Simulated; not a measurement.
# CsMgF3: a test of stability by relaxation, part 2 of 4

This session takes CsMgF3 and sets out to break the symmetry and see whether a relaxation comes back and disturb the structure and relax it again.

DFT PBEsol, scalar-relativistic, plane waves, PAW.

**7. Relaxing from there**

File input.yaml:

```yaml
crystal:
  lattice:
    - [4.1801898016, 0.0, 0.0]
    - [0.0, 4.1801898016, 0.0]
    - [0.0, 0.0, 4.1801898016]
  atoms:
    - { symbol: Cs, position: [0.0506747674, -0.0265337134, 0.0049354302] }
    - { symbol: Mg, position: [0.4873313082, 0.5066334283, 0.4987661425] }
    - { symbol: F, position: [-0.0126686918, 0.5066334283, 0.4987661425] }
    - { symbol: F, position: [0.4873313082, 0.0066334283, 0.4987661425] }
    - { symbol: F, position: [0.4873313082, 0.5066334283, -0.0012338575] }
basis:
  ecutwfc: 420
kpoints:
  mp_grid: { grid: [6, 6, 6] }
hamiltonian:
  xc: pbesol
scf:
  occupations: { method: gaussian, width: 0.05 }
output:
  forces: true
  stress: true
  eigenvalues: true
relax:
  adjacent_minimum: "off"
  f_tol: 0.01
  max_steps: 80
  cell: { stress_tol: 0.1 }
```

The run is started by

```console
$ dft run input.yaml --threads 1 --pin off --max-ram 2560MiB --backend cpu --events-out ev --progress --plain --runs-dir out
```

The log of the run:

```text
Warning: RAYON_NUM_THREADS=1 ignored (pool sized by the plan → 1); use --threads N
Engine: dft, aarch64-unknown-linux-gnu
Pseudopotentials: kind: paw
Pseudopotential: Cs, paw, valence charge 9, recommended cutoff 420 eV (normal), Cs.paw
Pseudopotential: Mg, paw, valence charge 10, recommended cutoff 420 eV (normal), Mg.paw
Pseudopotential: F, paw, valence charge 7, recommended cutoff 420 eV (normal), F.paw
Functional definition: PBEsol
  exchange = pbesol_x
  correlation = pbesol_c
Crystal: 5 atoms, lattice volume = 73.045 Å³
Basis set: ecut = 420 eV, 1365 PW (Γ), exchange–correlation on 60×60×60 points (8 copies of the dense FFT grid, shifted against one another)
Bands: 25, of which v1, the nominal top of the filled ones, is band 20 counted from 1 (19 counted from 0)
Symmetry: 1 space group operations
Space group: P1 (ITA 1), of the structure as read, at distance tolerance 4.2e-5 Å
k-points: 112 of 216 (time reversal used)
Non-local potential: Cs, projectors of the file, l = 0: 3, l = 1: 2, l = 2: 2, l = 3: 2
Non-local potential: Mg, projectors of the file, l = 0: 3, l = 1: 2, l = 2: 1
Non-local potential: F, projectors of the file, l = 0: 2, l = 1: 2, l = 2: 1
PAW form: soft (Blöchl's): semilocal exchange-correlation on the pseudo side does not see the compensation charge
PAW frozen core: Cs, regenerated for the run's functional, and the local potential with it (the file was generated under x = pbe(κ = 0.804, μ = 0.2195149727645171), c = pbe(β = 0.06672455060314922))
PAW frozen core: Mg, regenerated for the run's functional, and the local potential with it (the file was generated under x = pbe(κ = 0.804, μ = 0.2195149727645171), c = pbe(β = 0.06672455060314922))
PAW frozen core: F, regenerated for the run's functional, and the local potential with it (the file was generated under x = pbe(κ = 0.804, μ = 0.2195149727645171), c = pbe(β = 0.06672455060314922))
PAW one-centre angular grid: Cs, 194 points (default); XC on 64 Gauss nodes
PAW one-centre angular grid: Mg, 110 points (default); XC on 64 Gauss nodes
PAW one-centre angular grid: F, 110 points (default); XC on 64 Gauss nodes
Initial density: superposition of atomic densities (neutral atoms: chi_scale 0, normalization atom), corrected by the library's trained network
Initial wavefunctions: pseudopotential atomic-orbital guess
Functional: x = pbesol(κ = 0.804, μ = 0.12345679012345678), c = pbesol(β = 0.046)
SCF iter   1: F=—  HF=-9906.636227 eV  |F-HF|=—  |Δ(HF+E_count)|=         —  Δρ=1.34e-2  dr2=8.29e-2  ethr=1.77e-3  ⟨swp⟩=6.4  Hψ=14109  notcnv=0
preconditioner: auto → Resta (q_TF=auto, 2.468 Å⁻¹)  ε∞=3.2  [insulator: Δε(μ)=6.682 eV  Ē_g=16.585 eV  σ=0.050 eV  W_gap=1.00  n_scr=18 (ndim 8)  ℏωp=24.6 eV  f_vac=0.006  D(μ)=0.00/eV (n_scr^D=0)  ε∞_Penn≈3.2]
SCF iter   2: F=—  HF=-9906.612081 eV  |F-HF|=—  |Δ(HF+E_count)|=   2.41e-2  Δρ=2.55e-3  dr2=1.69e-3  ethr=2.07e-4  ⟨swp⟩=2.0  Hψ=5853  notcnv=0  defer=111
SCF iter   3: F=—  HF=-9906.611860 eV  |F-HF|=—  |Δ(HF+E_count)|=   2.21e-4  Δρ=8.31e-4  dr2=3.49e-4  ethr=4.22e-6  ⟨swp⟩=2.0  Hψ=4375  notcnv=0  defer=111
SCF iter   4: F=—  HF=-9906.611977 eV  |F-HF|=—  |Δ(HF+E_count)|=   1.18e-4  Δρ=1.61e-4  dr2=1.33e-5  ethr=8.73e-7  ⟨swp⟩=2.0  Hψ=4893  notcnv=0  defer=111
SCF iter   5: F=—  HF=-9906.611993 eV  |F-HF|=—  |Δ(HF+E_count)|=   1.55e-5  Δρ=3.72e-5  dr2=7.01e-7  ethr=3.32e-8  ⟨swp⟩=2.0  Hψ=4544  notcnv=0  defer=111
SCF iter   6: F=—  HF=-9906.611994 eV  |F-HF|=—  |Δ(HF+E_count)|=   7.14e-7  Δρ=3.26e-5  dr2=4.39e-7  ethr=2.50e-10  ⟨swp⟩=9.4  Hψ=13794  notcnv=0
SCF iter   7: F=-9906.611993 eV  HF=-9906.611993 eV  |F-HF|=5.06e-9  |Δ(HF+E_count)|=   5.73e-8  Δρ=2.87e-6  dr2=6.17e-9  ethr=2.50e-10  ⟨swp⟩=3.6  Hψ=11726  notcnv=0
SCF 1 converged in 7 iterations: F = -9906.611993 eV  dr2 = 6.17e-9
relax step   1: F+E_penalty+E_count = -9906.61199348 eV  Δ(F+E_penalty+E_count) = +0.000e0 eV  max|allowed force component| = 1.226e0 eV/Å  Δτ_max = 0.0000 Å  P = +1.485 GPa  Ω = 73.045 Å³  (7 SCF iters, dr2 threshold 1.00e-7 eV, accepted)
Crystal: 5 atoms, lattice volume = 73.376 Å³
Basis set: ecut = 420 eV, 1383 PW (Γ), exchange–correlation on 60×60×60 points (8 copies of the dense FFT grid, shifted against one another)
Initial density: handed on by an earlier stage of this run
Initial wavefunctions: those handed on with the density
iter 1 solved again at ethr=2.68e-4 eV; its pass at ethr=3.10e-3 eV (dr2=1.07e-1 eV) is discarded
SCF iter   1: F=—  HF=-9906.845517 eV  |F-HF|=—  |Δ(HF+E_count)|=         —  Δρ=1.17e-2  dr2=1.10e-1  ethr=2.68e-4  ⟨swp⟩=1.0  Hψ=14697  notcnv=0
preconditioner: auto → Resta (q_TF=auto, 2.466 Å⁻¹)  ε∞=3.2  [insulator: Δε(μ)=6.828 eV  Ē_g=16.654 eV  σ=0.050 eV  W_gap=1.00  n_scr=18 (ndim 8)  ℏωp=24.5 eV  f_vac=0.002  D(μ)=0.00/eV (n_scr^D=0)  ε∞_Penn≈3.2]
SCF iter   2: F=—  HF=-9906.814464 eV  |F-HF|=—  |Δ(HF+E_count)|=   3.11e-2  Δρ=5.80e-3  dr2=2.77e-2  ethr=2.68e-4  ⟨swp⟩=2.3  Hψ=4226  notcnv=0
SCF iter   3: F=—  HF=-9906.805193 eV  |F-HF|=—  |Δ(HF+E_count)|=   9.27e-3  Δρ=1.30e-3  dr2=7.54e-4  ethr=6.92e-5  ⟨swp⟩=2.1  Hψ=5324  notcnv=0
SCF iter   4: F=—  HF=-9906.805117 eV  |F-HF|=—  |Δ(HF+E_count)|=   7.55e-5  Δρ=5.36e-4  dr2=1.31e-4  ethr=1.89e-6  ⟨swp⟩=2.0  Hψ=4565  notcnv=0
SCF iter   5: F=—  HF=-9906.805157 eV  |F-HF|=—  |Δ(HF+E_count)|=   3.91e-5  Δρ=1.50e-4  dr2=1.18e-5  ethr=3.28e-7  ⟨swp⟩=2.0  Hψ=3829  notcnv=0
SCF iter   6: F=—  HF=-9906.805161 eV  |F-HF|=—  |Δ(HF+E_count)|=   4.01e-6  Δρ=7.08e-5  dr2=2.15e-6  ethr=2.95e-8  ⟨swp⟩=2.0  Hψ=4431  notcnv=0
SCF iter   7: F=-9906.805160 eV  HF=-9906.805160 eV  |F-HF|=4.00e-8  |Δ(HF+E_count)|=   3.57e-7  Δρ=9.06e-6  dr2=3.86e-8  ethr=1.25e-9  ⟨swp⟩=5.9  Hψ=11920  notcnv=0
SCF 2 converged in 7 iterations: F = -9906.805160 eV  dr2 = 3.86e-8
relax step   2: F+E_penalty+E_count = -9906.80516021 eV  Δ(F+E_penalty+E_count) = -1.932e-1 eV  max|allowed force component| = 2.054e-1 eV/Å  Δτ_max = 0.1950 Å  P = -0.317 GPa  Ω = 73.376 Å³  energy of the carried Pulay correction = -1.079e-3 eV  (7 SCF iters, dr2 threshold 5.00e-7 eV, accepted)
Crystal: 5 atoms, lattice volume = 73.137 Å³
iter 1 solved again at ethr=1.66e-5 eV; its pass at ethr=3.10e-3 eV (dr2=6.64e-3 eV) is discarded
SCF iter   1: F=—  HF=-9906.815271 eV  |F-HF|=—  |Δ(HF+E_count)|=         —  Δρ=3.08e-3  dr2=7.11e-3  ethr=1.66e-5  ⟨swp⟩=2.5  Hψ=14319  notcnv=0
preconditioner: auto → Resta (q_TF=auto, 2.467 Å⁻¹)  ε∞=3.2  [insulator: Δε(μ)=6.858 eV  Ē_g=16.680 eV  σ=0.050 eV  W_gap=1.00  n_scr=18 (ndim 8)  ℏωp=24.6 eV  f_vac=0.001  D(μ)=0.00/eV (n_scr^D=0)  ε∞_Penn≈3.2]
SCF iter   2: F=—  HF=-9906.813269 eV  |F-HF|=—  |Δ(HF+E_count)|=   2.00e-3  Δρ=1.54e-3  dr2=1.76e-3  ethr=1.66e-5  ⟨swp⟩=2.5  Hψ=4793  notcnv=0
SCF iter   3: F=—  HF=-9906.812684 eV  |F-HF|=—  |Δ(HF+E_count)|=   5.85e-4  Δρ=2.59e-4  dr2=3.12e-5  ethr=4.39e-6  ⟨swp⟩=2.0  Hψ=4915  notcnv=0
SCF iter   4: F=—  HF=-9906.812730 eV  |F-HF|=—  |Δ(HF+E_count)|=   4.58e-5  Δρ=1.46e-4  dr2=9.21e-6  ethr=7.81e-8  ⟨swp⟩=2.0  Hψ=4928  notcnv=0
SCF iter   5: F=—  HF=-9906.812729 eV  |F-HF|=—  |Δ(HF+E_count)|=   8.68e-7  Δρ=4.31e-5  dr2=8.89e-7  ethr=2.30e-8  ⟨swp⟩=2.0  Hψ=3788  notcnv=0
SCF iter   6: F=-9906.812729 eV  HF=-9906.812729 eV  |F-HF|=1.59e-9  |Δ(HF+E_count)|=   9.05e-8  Δρ=7.17e-6  dr2=2.70e-8  ethr=1.25e-9  ⟨swp⟩=5.2  Hψ=11769  notcnv=0
SCF 3 converged in 6 iterations: F = -9906.812729 eV  dr2 = 2.70e-8
relax step   3: F+E_penalty+E_count = -9906.81272931 eV  Δ(F+E_penalty+E_count) = -7.569e-3 eV  max|allowed force component| = 1.450e-2 eV/Å  Δτ_max = 0.0422 Å  P = -0.115 GPa  Ω = 73.137 Å³  energy of the carried Pulay correction = -3.025e-4 eV  (6 SCF iters, dr2 threshold 5.00e-7 eV, accepted)
Crystal: 5 atoms, lattice volume = 73.030 Å³
iter 1 solved again at ethr=2.00e-7 eV; its pass at ethr=3.10e-3 eV (dr2=8.00e-5 eV) is discarded
SCF iter   1: F=—  HF=-9906.813247 eV  |F-HF|=—  |Δ(HF+E_count)|=         —  Δρ=4.77e-4  dr2=8.48e-5  ethr=2.00e-7  ⟨swp⟩=2.1  Hψ=14253  notcnv=0
preconditioner: auto → Resta (q_TF=auto, 2.468 Å⁻¹)  ε∞=3.2  [insulator: Δε(μ)=6.877 eV  Ē_g=16.691 eV  σ=0.050 eV  W_gap=1.00  n_scr=18 (ndim 8)  ℏωp=24.6 eV  f_vac=0.001  D(μ)=0.00/eV (n_scr^D=0)  ε∞_Penn≈3.2]
SCF iter   2: F=—  HF=-9906.813276 eV  |F-HF|=—  |Δ(HF+E_count)|=   2.91e-5  Δρ=2.50e-4  dr2=2.37e-5  ethr=2.00e-7  ⟨swp⟩=2.0  Hψ=4283  notcnv=0
SCF iter   3: F=—  HF=-9906.813271 eV  |F-HF|=—  |Δ(HF+E_count)|=   4.21e-6  Δρ=9.46e-5  dr2=3.91e-6  ethr=5.93e-8  ⟨swp⟩=2.0  Hψ=4832  notcnv=0
SCF iter   4: F=—  HF=-9906.813270 eV  |F-HF|=—  |Δ(HF+E_count)|=   1.03e-6  Δρ=1.67e-5  dr2=1.49e-7  ethr=9.77e-9  ⟨swp⟩=2.1  Hψ=4299  notcnv=0
SCF iter   5: F=-9906.813270 eV  HF=-9906.813270 eV  |F-HF|=3.97e-10  |Δ(HF+E_count)|=   4.26e-8  Δρ=4.68e-6  dr2=1.00e-8  ethr=2.77e-10  ⟨swp⟩=4.3  Hψ=10175  notcnv=0
SCF 4 converged in 5 iterations: F = -9906.813270 eV  dr2 = 1.00e-8
relax step   4: F+E_penalty+E_count = -9906.81327043 eV  Δ(F+E_penalty+E_count) = -5.411e-4 eV  max|allowed force component| = 3.075e-4 eV/Å  Δτ_max = 0.0029 Å  P = -0.003 GPa  Ω = 73.030 Å³  energy of the carried Pulay correction = +4.697e-5 eV  (5 SCF iters, dr2 threshold 1.11e-7 eV, accepted)
Initial wavefunctions: pseudopotential atomic-orbital guess (no wavefunctions were taken with the density)
iter 1 solved again at ethr=1.54e-7 eV; its pass at ethr=3.10e-3 eV (dr2=6.15e-5 eV) is discarded
SCF iter   1: F=—  HF=-9906.813222 eV  |F-HF|=—  |Δ(HF+E_count)|=         —  Δρ=1.57e-5  dr2=1.06e-7  ethr=1.54e-7  ⟨swp⟩=3.0  Hψ=20409  notcnv=0
preconditioner: auto → Resta (q_TF=auto, 2.468 Å⁻¹)  ε∞=3.2  [insulator: Δε(μ)=6.879 eV  Ē_g=16.692 eV  σ=0.050 eV  W_gap=1.00  n_scr=18 (ndim 8)  ℏωp=24.6 eV  f_vac=0.001  D(μ)=0.00/eV (n_scr^D=0)  ε∞_Penn≈3.2]
SCF iter   2: F=—  HF=-9906.813270 eV  |F-HF|=—  |Δ(HF+E_count)|=   4.88e-5  Δρ=1.50e-5  dr2=8.55e-8  ethr=2.65e-10  ⟨swp⟩=3.1  Hψ=6253  notcnv=0
SCF iter   3: F=—  HF=-9906.813270 eV  |F-HF|=—  |Δ(HF+E_count)|=   2.24e-8  Δρ=7.68e-6  dr2=2.14e-8  ethr=2.14e-10  ⟨swp⟩=2.5  Hψ=5111  notcnv=0
SCF iter   4: F=—  HF=-9906.813270 eV  |F-HF|=—  |Δ(HF+E_count)|=   4.80e-9  Δρ=1.51e-6  dr2=1.37e-9  ethr=5.35e-11  ⟨swp⟩=2.0  Hψ=4757  notcnv=0
SCF iter   5: F=—  HF=-9906.813270 eV  |F-HF|=—  |Δ(HF+E_count)|=  4.55e-10  Δρ=8.73e-7  dr2=3.72e-10  ethr=3.44e-12  ⟨swp⟩=2.1  Hψ=4478  notcnv=0
SCF iter   6: F=-9906.813270 eV  HF=-9906.813270 eV  |F-HF|=9.46e-11  |Δ(HF+E_count)|=    0.00e0  Δρ=5.44e-7  dr2=1.17e-10  ethr=1.00e-12  ⟨swp⟩=4.0  Hψ=9224  notcnv=0
SCF 5 converged in 6 iterations: F = -9906.813270 eV  dr2 = 1.17e-10
relax step   5: F+E_penalty+E_count = -9906.81327043 eV  Δ(F+E_penalty+E_count) = -2.239e-9 eV  max|allowed force component| = 3.095e-4 eV/Å  Δτ_max = 0.0000 Å  P = +0.001 GPa  Ω = 73.030 Å³  stress off target by 5.93e-3 GPa  SCF on the basis re-selected at this cell (its energy is not comparable with the rows above)  (6 SCF iters)
basis re-selected at this cell: Δ(F+E_penalty+E_count) = -2.239e-9 eV, ΔP = +0.004 GPa vs the last step (what re-selecting the basis moved, of the pressure what is left beyond the Pulay correction that the steps carried, after the strain that the cell walked since its last selection, with what the two solves' SCF thresholds leave and, on support functions, any second-order correction that the steps lacked; it is no measure of the basis error at this ecutwfc). This SCF's stress stands 5.93e-3 GPa from its target on what of the cell is left free (relax.cell.stress_tol is 1.00e-1 GPa) and its largest allowed force component is 3.09e-4 eV/Å (relax.f_tol is 1.00e-2 eV/Å): within both
SCF converged after 6 iterations
Free energy (F): -9906.813270 eV
Harris-Foulkes:  -9906.813270 eV  (|F-HF|=9.46e-11)
Internal energy: -9906.813270 eV  (E = F + TS)
E sigma→0 (E₀):  -9906.813270 eV
Fermi energy:    7.302725 eV
--- Per-component energies (eV) ---
  E_band       = -414.136916
  E_kinetic    = 842.326969
  E_local      = -3545.074944  (includes V_loc(G=0)·N_el)
  E_nonlocal   = 348.148231
  E_hartree    = 1329.757802
  E_xc         = -440.908525
  E_vxc        = -472.428029  (∫ρ·V_xc dr)
  E_paw        = -5846.089604  (= ΣΔE_a)
  E_vpaw       = -246.631040  (= ΣTr[D̂ρ^β])
  E_aug_tail   = 0.006144  (compensation charges beyond the density's cutoff)
  E_ewald      = -2595.309693
  E_core_change = 0.330350  (= ΣΔE_core)
  E_smearing   = -0.000000  (= −TS)
  E_closure    = -0.000000  (closes the sum)
  Σ components = -9906.813270   (vs F -9906.813270, Δ=0.00e0)
--- Forces (eV/Å), atoms counted from 1 ---
  atom   1  Cs    -0.00019929     0.00017079    -0.00002863
  atom   2  Mg    -0.00027847     0.00011182    -0.00001717
  atom   3  F      0.00021610     0.00020415    -0.00002749
  atom   4  F     -0.00003486    -0.00017596     0.00003553
  atom   5  F      0.00029397    -0.00030912     0.00003744
  max |Σ_I F_I| component: 2.55e-6 eV/Å
--- Stress (GPa, compression-positive) ---
        0.003071      -0.003833       0.000719
       -0.003833       0.000498      -0.000389
        0.000719      -0.000389      -0.000223
  P = ⅓ Tr σ = 0.0011 GPa (0.011 kbar)
--- Band table (eV; the first three rows and the last of 112) ---
  k-point 0: bands = ["-67.4785", "-34.4255", "-34.4255", "-34.4254", "-16.2252", "-15.5413", "-15.5412", "-12.6860", "-0.4121", "-0.4120", "-0.4117", "2.0856", "2.0860", "2.0861", "3.0398", "3.0399", "3.0400", "3.8624", "3.8626", "3.8629", "10.7424", "12.3450", "12.3453", "15.2332", "15.2339"]
  k-point 1: bands = ["-67.4785", "-34.4263", "-34.4254", "-34.4254", "-16.1716", "-15.5697", "-15.5399", "-12.7137", "-0.3420", "-0.3028", "-0.3024", "2.0007", "2.0109", "2.0113", "2.9757", "3.0016", "3.0018", "3.5330", "3.7682", "3.7686", "11.2451", "12.6101", "12.8599", "15.3527", "15.3535"]
  k-point 2: bands = ["-67.4785", "-34.4279", "-34.4254", "-34.4254", "-16.0345", "-15.6563", "-15.5369", "-12.7690", "-0.1774", "-0.0310", "-0.0306", "1.7507", "1.7509", "1.8513", "2.8548", "2.9111", "3.0194", "3.0198", "3.5518", "3.5523", "12.3484", "13.1896", "13.8836", "15.5677", "15.5687"]
  k-point 111: bands = ["-67.4784", "-34.4285", "-34.4285", "-34.4285", "-15.6724", "-15.6721", "-15.6721", "-12.7550", "-1.0999", "-1.0997", "-1.0997", "0.0851", "2.6185", "2.6187", "3.5844", "3.5845", "3.5845", "3.7336", "3.7336", "3.7340", "12.7217", "12.7219", "12.7222", "16.4021", "18.2769"]
--- Relaxed structure (4 steps of the walk, 4 accepted, 1 SCFs on fresh bases) ---
  F+E_penalty+E_count = -9906.81327043 eV   max|allowed force component| = 3.095e-4 eV/Å   (the final SCF, on the basis selected at the relaxed cell)
  cell:  # Å, volume = 73.0302 Å³
    - [4.179775861671277, 0.00015758318412933264, -2.954338297607808e-5]
    - [0.00015758318412933264, 4.179959585437967, 1.600018390047358e-5]
    - [-2.954338297607808e-5, 1.600018390047358e-5, 4.1800109510965555]
  atoms:
    - { symbol: Cs, position: [1.0206503936010068e-5, -8.75780337157595e-6, 1.5274486556738005e-6] }
    - { symbol: Mg, position: [0.5000108813965881, 0.49999593038406903, 0.5000005730467502] }
    - { symbol: F, position: [-9.47288185208107e-6, 0.4999835693137179, 0.5000020960651022] }
    - { symbol: F, position: [0.5000062482696583, 8.052312289492263e-6, 0.49999747461111155] }
    - { symbol: F, position: [0.49998213691166954, 0.5000212055932951, -1.670971619186613e-6] }
```

Wall time 2.1 min (1 thread of Arm Neoverse V1, shared host); peak memory 0.49 GiB.

The steps of the relaxation:

| step | energy from step 1 (eV/cell) | largest force component (eV/Å) | pressure (GPa) | volume (Å³) |
| --- | --- | --- | --- | --- |
| 1 | 0.0000 | 1.2263 | 1.49 | 73.04 |
| 2 | -0.1932 | 0.2054 | -0.32 | 73.38 |
| 3 | -0.2007 | 0.0145 | -0.11 | 73.14 |
| 4 | -0.2013 | 0.0003 | 0.00 | 73.03 |
| 5 | -0.2013 | 0.0003 | 0.00 | 73.03 |

Step 1 is the start. Step 5 repeats the geometry before it on a plane-wave basis chosen anew for that cell, so its energy need not be comparable with the rows above.

|  | before | after | change |
| --- | --- | --- | --- |
| a (Å) | 4.180 | 4.180 | 0.0 % |
| b (Å) | 4.180 | 4.180 | 0.0 % |
| c (Å) | 4.180 | 4.180 | 0.0 % |
| volume (Å³/atom) | 14.61 | 14.61 | 0.0 % |
| shortest distance (Å) | 2.090 | 2.090 | 0.0 % |
| space group (0.01 Å) | P1 | Pm-3m | changed |

**8. Changing settings: dr2_threshold 1.0e-08**

File input.yaml:

```yaml
crystal:
  lattice:
    - [4.1797758617, 0.0001575832, -2.95434e-05]
    - [0.0001575832, 4.1799595854, 1.60002e-05]
    - [-2.95434e-05, 1.60002e-05, 4.1800109511]
  atoms:
    - { symbol: Cs, position: [1.02065e-05, -8.7578e-06, 1.5274e-06] }
    - { symbol: Mg, position: [0.5000108814, 0.4999959304, 0.500000573] }
    - { symbol: F, position: [-9.4729e-06, 0.4999835693, 0.5000020961] }
    - { symbol: F, position: [0.5000062483, 8.0523e-06, 0.4999974746] }
    - { symbol: F, position: [0.4999821369, 0.5000212056, -1.671e-06] }
basis:
  ecutwfc: 420
kpoints:
  mp_grid: { grid: [6, 6, 6] }
hamiltonian:
  xc: pbesol
scf:
  occupations: { method: gaussian, width: 0.05 }
  convergence: { dr2_threshold: 1.0e-08 }
output:
  forces: true
  eigenvalues: true
  stress: true
```

The run is started by

```console
$ dft run input.yaml --threads 1 --pin off --max-ram 2560MiB --backend cpu --events-out ev --progress --plain --runs-dir out
```

The log of the run (excerpt; [...] marks lines left out):

```text
Warning: 3 symmetry operations that the atoms keep within the bar at which the run's group was sought (crystal.symmetry.tolerance 1.0e-5, or twice it) were not taken beside the 1 unitary ones that the detection took (of a slab, those that keep its plane). If the more symmetric cell is [...]
Warning: output.stress: scf.convergence.dr2_threshold = 1e-8 eV is looser than the 5e-10 eV advised for a printed stress (1e-10 eV for each atom of the cell: 5). What an SCF threshold leaves in a stress goes as its square root, and in the free energy as the threshold itself, and one [...]
Warning: RAYON_NUM_THREADS=1 ignored (pool sized by the plan → 1); use --threads N
[...]
Pseudopotentials: kind: paw
[...]
SCF converged after 8 iterations
Free energy (F): -9906.813270 eV
[...]
E sigma→0 (E₀):  -9906.813270 eV
Fermi energy:    7.302725 eV
[...]
--- Forces (eV/Å), atoms counted from 1 ---
  atom   1  Cs    -0.00019882     0.00017048    -0.00002860
  atom   2  Mg    -0.00027755     0.00011122    -0.00001703
  atom   3  F      0.00021652     0.00020403    -0.00002747
  atom   4  F     -0.00003457    -0.00017624     0.00003558
  atom   5  F      0.00029445    -0.00030948     0.00003749
[...]
--- Stress (GPa, compression-positive) ---
        0.003075      -0.003834       0.000719
       -0.003834       0.000507      -0.000389
        0.000719      -0.000389      -0.000211
  P = ⅓ Tr σ = 0.0011 GPa (0.011 kbar)
--- Band table (eV; the first three rows and the last of 112) ---
[... band rows left out ...]
[...]
```

Run time: 22 s. Hardware: 1 thread of Arm Neoverse V1, shared host; peak memory 0.46 GiB.

| run | ending | energy change | pressure (GPa) | gap (eV) | force (eV/Å) | cycles | time |
| --- | --- | --- | --- | --- | --- | --- | --- |
| step 7 | converged | 0 | 0.0 | 6.88 | 0.00 | - | 2.1 min |
| variant | converged | 0.0 meV/atom | 0.0 | 6.88 | 0.00 | 8 | 22 s |

Same state: the changed convergence setting leaves the energy within 0.5 meV/atom.

**9. The disturbance**

All atoms moved at random, sigma 0.15 Å a component, cell strained at random, sigma 0.01. Displacements in the unstrained cell, with the mean shift removed:

| atom | ux (Å) | uy (Å) | uz (Å) |
| --- | --- | --- | --- |
| Cs1 | 0.060 | -0.189 | -0.027 |
| Mg2 | 0.078 | -0.149 | -0.021 |
| F3 | -0.170 | 0.067 | 0.030 |
| F4 | 0.002 | 0.221 | 0.065 |
| F5 | 0.030 | 0.050 | -0.047 |

Strain (xx, yy, zz, yz, xz, xy; engineering shear): (-0.0150, -0.0077, 0.0002, 0.0109, -0.0156, -0.0093).

**10. The disturbed cell, one point**

File input.yaml:

```yaml
crystal:
  lattice:
    - [4.1176266051, -0.0195246633, -0.0326989623]
    - [-0.0195246633, 4.1481432655, 0.0228143473]
    - [-0.0326989623, 0.0228143473, 4.1812090784]
  atoms:
    - { symbol: Cs, position: [0.0144008736, -0.0452268309, -0.006513458] }
    - { symbol: Mg, position: [0.5185711809, 0.4643168161, 0.4950323625] }
    - { symbol: F, position: [-0.0407365572, 0.5160757272, 0.5071670615] }
    - { symbol: F, position: [0.5005357577, 0.0528280825, 0.5155881777] }
    - { symbol: F, position: [0.5072287449, 0.5120062051, -0.0112741437] }
basis:
  ecutwfc: 420
kpoints:
  mp_grid: { grid: [6, 6, 6] }
hamiltonian:
  xc: pbesol
scf:
  occupations: { method: gaussian, width: 0.05 }
output:
  forces: true
  stress: true
  eigenvalues: true
```

The run is started by

```console
$ dft run input.yaml --threads 1 --pin off --max-ram 2560MiB --backend cpu --events-out ev --progress --plain --runs-dir out
```

The log of the run (excerpt; [...] marks lines left out):

```text
Warning: RAYON_NUM_THREADS=1 ignored (pool sized by the plan → 1); use --threads N
[...]
Pseudopotentials: kind: paw
Pseudopotential: Cs, paw, valence charge 9, recommended cutoff 420 eV (normal), Cs.paw
Pseudopotential: Mg, paw, valence charge 10, recommended cutoff 420 eV (normal), Mg.paw
Pseudopotential: F, paw, valence charge 7, recommended cutoff 420 eV (normal), F.paw
Functional definition: PBEsol
[...]
Crystal: 5 atoms, lattice volume = 71.409 Å³
[...]
  atom   2  Mg    -1.18437102     3.08473899    -0.08515600
  atom   3  F      1.76318543    -0.16139235    -0.21415356
  atom   4  F     -0.26445989    -3.49343000    -0.20212396
  atom   5  F     -0.18839424    -0.35044074     0.29159149
[...]
--- Stress (GPa, compression-positive) ---
        8.585107       1.949561       0.544290
        1.949558      16.342607      -0.507970
        0.544290      -0.507969       2.272654
  P = ⅓ Tr σ = 9.0668 GPa (90.668 kbar)
--- Band table (eV; the first three rows and the last of 112) ---
[... band rows left out ...]
[...]
```

Run time: 20 s. Hardware: 1 thread of Arm Neoverse V1, shared host; peak memory 0.46 GiB.

(Part 2 of 4 ends here.)
